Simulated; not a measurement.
# C₁₀H₂₀OS: a short trajectory

What does C₁₀H₂₀OS do in its first 6 fs with a Langevin thermostat, with the temperature set to 1500 K?

The runs use an electronic-structure code, Gaussian basis; PBE/def2-SVP with D4 dispersion.

3 further runs of the same task are left out: 3 that didn't finish. Runs told in other sessions of the task aren't counted.

**1. The relaxed structure**

The geometry comes from an earlier relaxation with r2SCAN-D4/def2-SVP; it is a stationary point, not always the lowest conformer.

32 atoms, charge 0, spin multiplicity 1.

Atoms are counted from 1 here; the program's logs count them from 0.

Bond lengths: C1–C2 1.524 Å, C1–H13 1.103 Å, C1–H14 1.101 Å, C1–H15 1.103 Å, C2–C3 1.527 Å, C2–H16 1.106 Å, C2–H17 1.106 Å, C3–C4 1.526 Å, C3–H18 1.107 Å, C3–H19 1.107 Å, C4–C5 1.528 Å, C4–H20 1.106 Å, C4–H21 1.107 Å, C5–C6 1.529 Å, C5–H22 1.105 Å, C5–H23 1.107 Å, C6–C7 1.529 Å, C6–H24 1.105 Å and more. Angles: C2–C1–H13 111.2°, C2–C1–H14 111.8°, C2–C1–H15 111.2°, H13–C1–H14 107.6°, H13–C1–H15 107.3°, H14–C1–H15 107.6°, C1–C2–C3 113.3°, C1–C2–H16 109.7°, C1–C2–H17 109.7°, C3–C2–H16 109.1°, C3–C2–H17 109.1°, H16–C2–H17 105.7°, C2–C3–C4 113.7°, C2–C3–H18 109.3°, C2–C3–H19 109.3°, C4–C3–H18 109.3°, C4–C3–H19 109.3°, H18–C3–H19 105.6° and more.

As a file:

```xyz
32
charge 0, multiplicity 1
C    -5.74214    0.48361    0.31307
C    -4.33811    0.70069   -0.23970
C    -3.28761   -0.19983    0.40613
C    -1.87926    0.00638   -0.14526
C    -0.83267   -0.89158    0.51305
C     0.57104   -0.78566   -0.08453
C     1.22576    0.58489    0.08978
C     2.63096    0.68297   -0.48971
S     3.79761   -0.39903    0.41300
C     5.29806    0.02900   -0.47218
C     6.51699   -0.69292    0.04844
O     5.30914    0.82008   -1.38606
H    -6.07517   -0.55584    0.15650
H    -6.47808    1.14554   -0.16966
H    -5.77775    0.67979    1.39757
H    -4.33739    0.53046   -1.33241
H    -4.04268    1.75746   -0.10184
H    -3.58147   -1.25873    0.27287
H    -3.28086   -0.02776    1.49968
H    -1.60106    1.06926   -0.02138
H    -1.88297   -0.17883   -1.23697
H    -1.17090   -1.94128    0.44092
H    -0.78697   -0.66575    1.59566
H     1.21812   -1.55374    0.37514
H     0.53222   -1.03044   -1.16327
H     0.61792    1.35904   -0.41078
H     1.24431    0.85657    1.16169
H     3.02894    1.70733   -0.43039
H     2.65440    0.38538   -1.55062
H     7.38391   -0.42547   -0.56996
H     6.35955   -1.78221    0.02553
H     6.70617   -0.40939    1.09571
```

**2. The run**

File in.yaml:

```yaml
crystal:
  periodic: [false, false, false]
  atoms:
    - {symbol: C, position_ang: [-5.742141, 0.483611, 0.313066]}
    - {symbol: C, position_ang: [-4.338113, 0.700690, -0.239703]}
    - {symbol: C, position_ang: [-3.287611, -0.199827, 0.406127]}
    - {symbol: C, position_ang: [-1.879262, 0.006381, -0.145264]}
    - {symbol: C, position_ang: [-0.832674, -0.891575, 0.513051]}
    - {symbol: C, position_ang: [0.571039, -0.785664, -0.084529]}
    - {symbol: C, position_ang: [1.225765, 0.584890, 0.089780]}
    - {symbol: C, position_ang: [2.630962, 0.682968, -0.489707]}
    - {symbol: S, position_ang: [3.797606, -0.399034, 0.412996]}
    - {symbol: C, position_ang: [5.298057, 0.028999, -0.472182]}
    - {symbol: C, position_ang: [6.516992, -0.692924, 0.048440]}
    - {symbol: O, position_ang: [5.309143, 0.820080, -1.386058]}
    - {symbol: H, position_ang: [-6.075169, -0.555837, 0.156496]}
    - {symbol: H, position_ang: [-6.478082, 1.145541, -0.169663]}
    - {symbol: H, position_ang: [-5.777754, 0.679787, 1.397569]}
    - {symbol: H, position_ang: [-4.337388, 0.530463, -1.332414]}
    - {symbol: H, position_ang: [-4.042684, 1.757459, -0.101837]}
    - {symbol: H, position_ang: [-3.581474, -1.258732, 0.272874]}
    - {symbol: H, position_ang: [-3.280857, -0.027763, 1.499677]}
    - {symbol: H, position_ang: [-1.601065, 1.069256, -0.021379]}
    - {symbol: H, position_ang: [-1.882972, -0.178826, -1.236966]}
    - {symbol: H, position_ang: [-1.170898, -1.941275, 0.440919]}
    - {symbol: H, position_ang: [-0.786970, -0.665747, 1.595658]}
    - {symbol: H, position_ang: [1.218125, -1.553741, 0.375141]}
    - {symbol: H, position_ang: [0.532225, -1.030438, -1.163268]}
    - {symbol: H, position_ang: [0.617925, 1.359043, -0.410778]}
    - {symbol: H, position_ang: [1.244312, 0.856569, 1.161692]}
    - {symbol: H, position_ang: [3.028940, 1.707332, -0.430388]}
    - {symbol: H, position_ang: [2.654395, 0.385382, -1.550625]}
    - {symbol: H, position_ang: [7.383907, -0.425466, -0.569964]}
    - {symbol: H, position_ang: [6.359553, -1.782210, 0.025529]}
    - {symbol: H, position_ang: [6.706169, -0.409393, 1.095709]}
basis:
  gaussian: {orbitals: def2-SVP}
hamiltonian: {xc: {name: PBE}, dispersion: d4}
md: {timestep: 0.5 fs, n_steps: 12, ensemble: nvt_langevin, temperature: 1500, initial_velocities: maxwell_boltzmann, friction: 0.01, seed: 334}
scf: {omitted_lower_state_checks: [starts]}
```

On the command line:

```sh
$ dft run in.yaml --threads 4 --pin off --events-out ev --progress --plain --max-ram 6963MiB
```

The program printed:

```text
Functional definition: PBE
  name "PBE"
  cite "Perdew, Burke & Ernzerhof, Phys. Rev. Lett. 77, 3865 (1996) doi:10.1103/PhysRevLett.77.3865"
  parent pbe
  parameter kappa = 0.804
  parameter beta = 0.06672455060314922
  exchange = pbe_x(kappa = kappa, mu = beta*pi^2/3)
  correlation = pbe_c(beta = beta)
these checks for a lower state are left out or cut short: starts
3088 factors; their error is unknown
mean field evaluation 1: about -23514.0481 eV, gradient 1.1e2 eV
mean field evaluation 2: about -23426.0293 eV, gradient 2.1e2 eV
mean field evaluation 4: about -23545.2200 eV, gradient 1.3e1 eV
mean field evaluation 8: about -23545.5540 eV, gradient 2.5e-1 eV
mean field evaluation 16: about -23545.3903 eV, gradient 1.0e-3 eV
mean field -23545.39027090 eV, -865.2771328168 hartree, gradient 3.1e-5 eV, S^2 0.000000; 0 other end points of the search recorded, 0 dependent functions left out
the calculation of the forces begins
reference -23545.39032775 eV, -865.2771349060 hartree; 52, 52 occupied and 220, 220 virtual orbitals, 3088 factors
md step     0: t =     0.00 fs  T =  1453.1 K  F+E_penalty+E_count = -23546.15564941 eV  E_kin = 6.010590 eV  (32 SCF iters)
these checks for a lower state are left out or cut short: starts, cluster_reference, orbital_swaps, neighbouring_geometries, increment
3088 factors; their error is unknown
mean field -23545.28488731 eV, -865.2732600412 hartree, gradient 1.4e-5 eV, S^2 0.000000; 0 other end points of the search recorded, 0 dependent functions left out
the calculation of the forces begins
reference -23545.28494428 eV, -865.2732621351 hartree; 52, 52 occupied and 220, 220 virtual orbitals, 3088 factors
md step     1: t =     0.50 fs  T =  1435.4 K  F+E_penalty+E_count = -23546.04990402 eV  E_kin = 5.937402 eV  (33 SCF iters, 3 dispersion substeps)
these checks for a lower state are left out or cut short: starts, cluster_reference, orbital_swaps, neighbouring_geometries, increment
3088 factors; their error is unknown
mean field evaluation 32: about -23544.9817 eV, gradient 5.0e-1 eV
mean field -23544.98227278 eV, -865.2621391626 hartree, gradient 1.3e-5 eV, S^2 0.000000; 0 other end points of the search recorded, 0 dependent functions left out
the calculation of the forces begins
reference -23544.98232988 eV, -865.2621412608 hartree; 52, 52 occupied and 220, 220 virtual orbitals, 3088 factors
md step     2: t =     1.00 fs  T =  1326.8 K  F+E_penalty+E_count = -23545.74685583 eV  E_kin = 5.488006 eV  (33 SCF iters, 3 dispersion substeps)
these checks for a lower state are left out or cut short: starts, cluster_reference, orbital_swaps, neighbouring_geometries, increment
3088 factors; their error is unknown
mean field -23544.52640327 eV, -865.2453862668 hartree, gradient 1.2e-5 eV, S^2 0.000000; 0 other end points of the search recorded, 0 dependent functions left out
the calculation of the forces begins
reference -23544.52646046 eV, -865.2453883686 hartree; 52, 52 occupied and 220, 220 virtual orbitals, 3088 factors
md step     3: t =     1.50 fs  T =  1187.6 K  F+E_penalty+E_count = -23545.29054358 eV  E_kin = 4.912282 eV  (33 SCF iters, 3 dispersion substeps)
these checks for a lower state are left out or cut short: starts, cluster_reference, orbital_swaps, neighbouring_geometries, increment
3088 factors; their error is unknown
mean field -23544.00199674 eV, -865.2261146826 hartree, gradient 1.1e-5 eV, S^2 0.000000; 0 other end points of the search recorded, 0 dependent functions left out
the calculation of the forces begins
reference -23544.00205401 eV, -865.2261167870 hartree; 52, 52 occupied and 220, 220 virtual orbitals, 3088 factors
md step     4: t =     2.00 fs  T =  1045.0 K  F+E_penalty+E_count = -23544.76572481 eV  E_kin = 4.322653 eV  (33 SCF iters, 3 dispersion substeps)
these checks for a lower state are left out or cut short: starts, cluster_reference, orbital_swaps, neighbouring_geometries, increment
3088 factors; their error is unknown
mean field -23543.49355452 eV, -865.2074297756 hartree, gradient 1.1e-5 eV, S^2 0.000000; 0 other end points of the search recorded, 0 dependent functions left out
the calculation of the forces begins
reference -23543.49361184 eV, -865.2074318819 hartree; 52, 52 occupied and 220, 220 virtual orbitals, 3088 factors
md step     5: t =     2.50 fs  T =   971.1 K  F+E_penalty+E_count = -23544.25689297 eV  E_kin = 4.016907 eV  (33 SCF iters, 3 dispersion substeps)
these checks for a lower state are left out or cut short: starts, cluster_reference, orbital_swaps, neighbouring_geometries, increment
3088 factors; their error is unknown
mean field evaluation 64: about -23543.0567 eV, gradient 1.0e-5 eV
mean field -23543.05667182 eV, -865.1913746323 hartree, gradient 1.0e-5 eV, S^2 0.000000; 0 other end points of the search recorded, 0 dependent functions left out
the calculation of the forces begins
reference -23543.05672917 eV, -865.1913767401 hartree; 52, 52 occupied and 220, 220 virtual orbitals, 3088 factors
md step     6: t =     3.00 fs  T =   834.8 K  F+E_penalty+E_count = -23543.81964429 eV  E_kin = 3.453036 eV  (33 SCF iters, 3 dispersion substeps)
these checks for a lower state are left out or cut short: starts, cluster_reference, orbital_swaps, neighbouring_geometries, increment
3088 factors; their error is unknown
mean field -23542.72107747 eV, -865.1790417676 hartree, gradient 1.1e-5 eV, S^2 0.000000; 0 other end points of the search recorded, 0 dependent functions left out
the calculation of the forces begins
reference -23542.72113485 eV, -865.1790438762 hartree; 52, 52 occupied and 220, 220 virtual orbitals, 3088 factors
md step     7: t =     3.50 fs  T =   738.9 K  F+E_penalty+E_count = -23543.48370623 eV  E_kin = 3.056498 eV  (33 SCF iters, 3 dispersion substeps)
these checks for a lower state are left out or cut short: starts, cluster_reference, orbital_swaps, neighbouring_geometries, increment
3088 factors; their error is unknown
mean field -23542.48825727 eV, -865.1704857832 hartree, gradient 1.1e-5 eV, S^2 0.000000; 0 other end points of the search recorded, 0 dependent functions left out
the calculation of the forces begins
reference -23542.48831466 eV, -865.1704878919 hartree; 52, 52 occupied and 220, 220 virtual orbitals, 3088 factors
md step     8: t =     4.00 fs  T =   672.5 K  F+E_penalty+E_count = -23543.25055631 eV  E_kin = 2.781697 eV  (33 SCF iters, 3 dispersion substeps)
these checks for a lower state are left out or cut short: starts, cluster_reference, orbital_swaps, neighbouring_geometries, increment
3088 factors; their error is unknown
mean field -23542.34663298 eV, -865.1652811864 hartree, gradient 1.1e-5 eV, S^2 0.000000; 0 other end points of the search recorded, 0 dependent functions left out
the calculation of the forces begins
reference -23542.34669035 eV, -865.1652832947 hartree; 52, 52 occupied and 220, 220 virtual orbitals, 3088 factors
md step     9: t =     4.50 fs  T =   631.1 K  F+E_penalty+E_count = -23543.10862736 eV  E_kin = 2.610454 eV  (33 SCF iters, 3 dispersion substeps)
these checks for a lower state are left out or cut short: starts, cluster_reference, orbital_swaps, neighbouring_geometries, increment
3088 factors; their error is unknown
mean field -23542.28697770 eV, -865.1630888951 hartree, gradient 1.4e-5 eV, S^2 0.000000; 0 other end points of the search recorded, 0 dependent functions left out
the calculation of the forces begins
reference -23542.28703504 eV, -865.1630910025 hartree; 52, 52 occupied and 220, 220 virtual orbitals, 3088 factors
md step    10: t =     5.00 fs  T =   688.6 K  F+E_penalty+E_count = -23543.04871579 eV  E_kin = 2.848136 eV  (33 SCF iters, 3 dispersion substeps)
these checks for a lower state are left out or cut short: starts, cluster_reference, orbital_swaps, neighbouring_geometries, increment
3088 factors; their error is unknown
mean field evaluation 96: about -23542.2745 eV, gradient 4.0e-4 eV
mean field -23542.27452750 eV, -865.1626313589 hartree, gradient 1.3e-5 eV, S^2 0.000000; 0 other end points of the search recorded, 0 dependent functions left out
the calculation of the forces begins
reference -23542.27458481 eV, -865.1626334650 hartree; 52, 52 occupied and 220, 220 virtual orbitals, 3088 factors
md step    11: t =     5.50 fs  T =   663.4 K  F+E_penalty+E_count = -23543.03607023 eV  E_kin = 2.743857 eV  (33 SCF iters, 3 dispersion substeps)
these checks for a lower state are left out or cut short: starts, cluster_reference, orbital_swaps, neighbouring_geometries, increment
3088 factors; their error is unknown
mean field -23542.28549865 eV, -865.1630345410 hartree, gradient 1.3e-5 eV, S^2 0.000000; 0 other end points of the search recorded, 0 dependent functions left out
the calculation of the forces begins
reference -23542.28555591 eV, -865.1630366454 hartree; 52, 52 occupied and 220, 220 virtual orbitals, 3088 factors
these checks for a lower state are left out or cut short: starts
3088 factors; their error is unknown
mean field -23542.28549865 eV, -865.1630345410 hartree, gradient 3.3e-5 eV, S^2 0.000000; 0 other end points of the search recorded, 0 dependent functions left out
the calculation of the forces begins
reference -23542.28555591 eV, -865.1630366454 hartree; 52, 52 occupied and 220, 220 virtual orbitals, 3088 factors
md step    12: t =     6.00 fs  T =   671.9 K  F+E_penalty+E_count = -23543.04690329 eV  E_kin = 2.779180 eV  (14 SCF iters, 3 dispersion substeps)
Total energy: -23543.04696055 eV, -865.1910177498 hartree
Atom 0 at    -5.738094     0.470364     0.289248 Å, force    -0.882471     0.117749    -0.800066 eV/Å
Atom 1 at    -4.410891     0.680800    -0.304462 Å, force     2.562227    -1.278038    -1.879918 eV/Å
Atom 2 at    -3.337060    -0.156433     0.333860 Å, force     2.120401    -2.947749     1.765442 eV/Å
Atom 3 at    -1.839846    -0.027394    -0.189405 Å, force    -4.249890     2.327983    -0.615541 eV/Å
Atom 4 at    -0.901697    -0.850211     0.531295 Å, force     3.194875    -2.332287     1.904984 eV/Å
Atom 5 at     0.536172    -0.862104    -0.057283 Å, force     0.108538     1.807883    -1.005199 eV/Å
Atom 6 at     1.236085     0.569374     0.180707 Å, force     0.608155     0.231898    -2.011171 eV/Å
Atom 7 at     2.626952     0.697085    -0.548907 Å, force     1.377694     0.856040     3.736071 eV/Å
Atom 8 at     3.814294    -0.397159     0.409529 Å, force    -0.012188    -0.164133    -1.304862 eV/Å
Atom 9 at     5.359098     0.007647    -0.539200 Å, force    -1.637802    -2.040509     3.778351 eV/Å
Atom 10 at     6.497488    -0.690535     0.122477 Å, force     2.156936    -1.303559    -0.263813 eV/Å
Atom 11 at     5.354438     0.862198    -1.346588 Å, force     0.557398     1.950756    -2.710455 eV/Å
Atom 12 at    -6.010314    -0.618494     0.141013 Å, force    -0.156832     0.739884     0.575405 eV/Å
Atom 13 at    -6.439937     1.128547    -0.346898 Å, force     0.194526    -0.644071     1.471637 eV/Å
Atom 14 at    -5.478335     0.767944     1.333677 Å, force    -1.532528    -0.161582     0.138187 eV/Å
Atom 15 at    -4.357515     0.255987    -1.397536 Å, force    -0.192267     1.560110     0.988991 eV/Å
Atom 16 at    -4.049572     1.715379    -0.101834 Å, force    -0.284132     0.229657    -1.003702 eV/Å
Atom 17 at    -3.543228    -1.299970     0.344283 Å, force    -0.287935     1.176203    -0.309713 eV/Å
Atom 18 at    -3.100854     0.001022     1.425283 Å, force    -1.060805     0.353717    -0.047027 eV/Å
Atom 19 at    -1.744511     1.063799     0.130777 Å, force     0.827244    -0.602221    -1.205177 eV/Å
Atom 20 at    -1.989696    -0.187925    -1.289647 Å, force     0.973798     0.241614     0.134332 eV/Å
Atom 21 at    -1.176870    -1.981045     0.807283 Å, force    -0.009609     2.107864    -0.564136 eV/Å
Atom 22 at    -0.532651    -0.308586     1.454411 Å, force    -1.443003    -0.671397     0.374357 eV/Å
Atom 23 at     1.097946    -1.740967     0.378180 Å, force     0.068736     0.803639    -0.473418 eV/Å
Atom 24 at     0.501756    -0.842792    -1.183407 Å, force     0.104251    -0.938876     0.387156 eV/Å
Atom 25 at     0.906567     1.435693    -0.496956 Å, force    -1.568924    -0.927440     0.951144 eV/Å
Atom 26 at     1.179759     0.936535     1.253662 Å, force     0.491428    -0.342436    -0.721002 eV/Å
Atom 27 at     3.100409     1.723796    -0.297476 Å, force    -0.855994    -0.947694    -0.552309 eV/Å
Atom 28 at     2.664103     0.610007    -1.637824 Å, force    -0.189769    -0.600774    -0.379281 eV/Å
Atom 29 at     7.369014    -0.714842    -0.633236 Å, force    -0.494731     0.555783     1.254958 eV/Å
Atom 30 at     6.399430    -1.789511     0.389644 Å, force    -0.727125     0.686139    -0.452377 eV/Å
Atom 31 at     6.693737    -0.253631     1.158252 Å, force     0.239797     0.155849    -1.161849 eV/Å
Dipole moment:    -0.017127    -0.096503     0.143133 e Å
Checks for a lower state left out: starts
```

Run time: 66 s. Hardware: 4 threads of Arm Neoverse V2, shared host.

**3. Frames and traces**

Step by step, with energies from the first frame:

```tsv
time (fs)	T (K)	potential (meV)	C5–H22 (Å)
0.0	1453	0.0	1.105
0.5	1435	105.7	1.132
1.0	1327	408.8	1.162
1.5	1188	865.1	1.189
2.0	1045	1389.9	1.212
2.5	971	1898.8	1.229
3.0	835	2336.0	1.242
3.5	739	2671.9	1.248
4.0	673	2905.1	1.248
4.5	631	3047.0	1.243
5.0	689	3106.9	1.233
5.5	663	3119.6	1.217
6.0	672	3108.7	1.196
```

Positions (Å) and forces (eV/Å) at 6.0 fs:

```xyz
32

C    -5.738    0.470    0.289   -0.882    0.118   -0.800
C    -4.411    0.681   -0.304    2.562   -1.278   -1.880
C    -3.337   -0.156    0.334    2.120   -2.948    1.765
C    -1.840   -0.027   -0.189   -4.250    2.328   -0.616
C    -0.902   -0.850    0.531    3.195   -2.332    1.905
C     0.536   -0.862   -0.057    0.109    1.808   -1.005
C     1.236    0.569    0.181    0.608    0.232   -2.011
C     2.627    0.697   -0.549    1.378    0.856    3.736
S     3.814   -0.397    0.410   -0.012   -0.164   -1.305
C     5.359    0.008   -0.539   -1.638   -2.041    3.778
C     6.497   -0.691    0.122    2.157   -1.304   -0.264
O     5.354    0.862   -1.347    0.557    1.951   -2.710
H    -6.010   -0.618    0.141   -0.157    0.740    0.575
H    -6.440    1.129   -0.347    0.195   -0.644    1.472
H    -5.478    0.768    1.334   -1.533   -0.162    0.138
H    -4.358    0.256   -1.398   -0.192    1.560    0.989
H    -4.050    1.715   -0.102   -0.284    0.230   -1.004
H    -3.543   -1.300    0.344   -0.288    1.176   -0.310
H    -3.101    0.001    1.425   -1.061    0.354   -0.047
H    -1.745    1.064    0.131    0.827   -0.602   -1.205
H    -1.990   -0.188   -1.290    0.974    0.242    0.134
H    -1.177   -1.981    0.807   -0.010    2.108   -0.564
H    -0.533   -0.309    1.454   -1.443   -0.671    0.374
H     1.098   -1.741    0.378    0.069    0.804   -0.473
H     0.502   -0.843   -1.183    0.104   -0.939    0.387
H     0.907    1.436   -0.497   -1.569   -0.927    0.951
H     1.180    0.937    1.254    0.491   -0.342   -0.721
H     3.100    1.724   -0.297   -0.856   -0.948   -0.552
H     2.664    0.610   -1.638   -0.190   -0.601   -0.379
H     7.369   -0.715   -0.633   -0.495    0.556    1.255
H     6.399   -1.790    0.390   -0.727    0.686   -0.452
H     6.694   -0.254    1.158    0.240    0.156   -1.162
```

**4. Outcome**

| quantity | value |
| --- | --- |
| length | 12 steps of 0.5 fs |
| temperature, first and last frame | 1453, 672 K |
| temperature, second half | mean 700 K, from 631 to 835 K |
| swing of the potential | 3120 meV |
| range of C5–H22 | 1.105 to 1.248 Å |

In words: From 1453 K at the start the temperature swings between 631 and 1453 K: with 32 atoms it has no steady value yet; energy flows between kinetic and potential parts, and any thermostat adds or takes heat. C5–H22 swings most, by 0.14 Å; no bond breaks. A run of 6 fs gives no averages.
